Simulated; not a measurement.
ZrPbO3:

```xyz
5
Lattice="4.2089 0.0000 0.0000 0.0000 4.2089 0.0000 0.0000 0.0000 4.2089" Properties=species:S:1:pos:R:3 pbc="T T T"
Pb    2.1045    2.1045    2.1045
Zr    0.0000    0.0000    0.0000
O     0.0000    2.1045    0.0000
O     0.0000    0.0000    2.1045
O     2.1045    0.0000    0.0000
```

The cell is a database's computed one.

Base run:

* Program: an electronic-structure code
* Functional: r2SCAN
* Potentials or basis: built-in PAW
* Cutoff: 500 eV (not typed: the program's choice for these potentials)
* k mesh: 6 × 6 × 6
* Occupations: fermi-dirac, width 0.05 eV
* Spin: no spin polarisation

Its results: band gap on the k mesh 2.73 eV, indirect (least direct gap 2.86 eV); pressure -5.6 GPa.

**Question.** The run is repeated on the same cell with these changes: functional from r2SCAN to LDA; cutoff from 500 eV (not typed: the program's choice for these potentials) to 420 eV (not typed: the program's choice for these potentials). What comes out?

**Answer.** Band gap on the k mesh 2.17 eV, indirect (least direct gap 2.32 eV); pressure -11.2 GPa.

r2SCAN gives the wider gap, since meta-GGAs in the generalised Kohn-Sham scheme recover part of the derivative discontinuity.

Caveats: spin-orbit coupling is left out, which as a rule narrows the gap of such compounds by several tenths of an eV; the PAW data sets come from PBE, with cores solved anew for the run's functional, which leaves a small shift of forces and pressure.

Wall-clock times with 5 atoms in the input: LDA band structure, 4.9 s; r2SCAN band structure, 7.5 s. They ran on 2 threads of Arm Neoverse V2. Launch command: `dft run input.yaml --threads 2 --pin off --max-ram 5632MiB --backend cpu --events-out ev --progress --plain --runs-dir out`. This isn't a like-for-like benchmark. The hosts were shared, so the times are rough. The program was a development build.
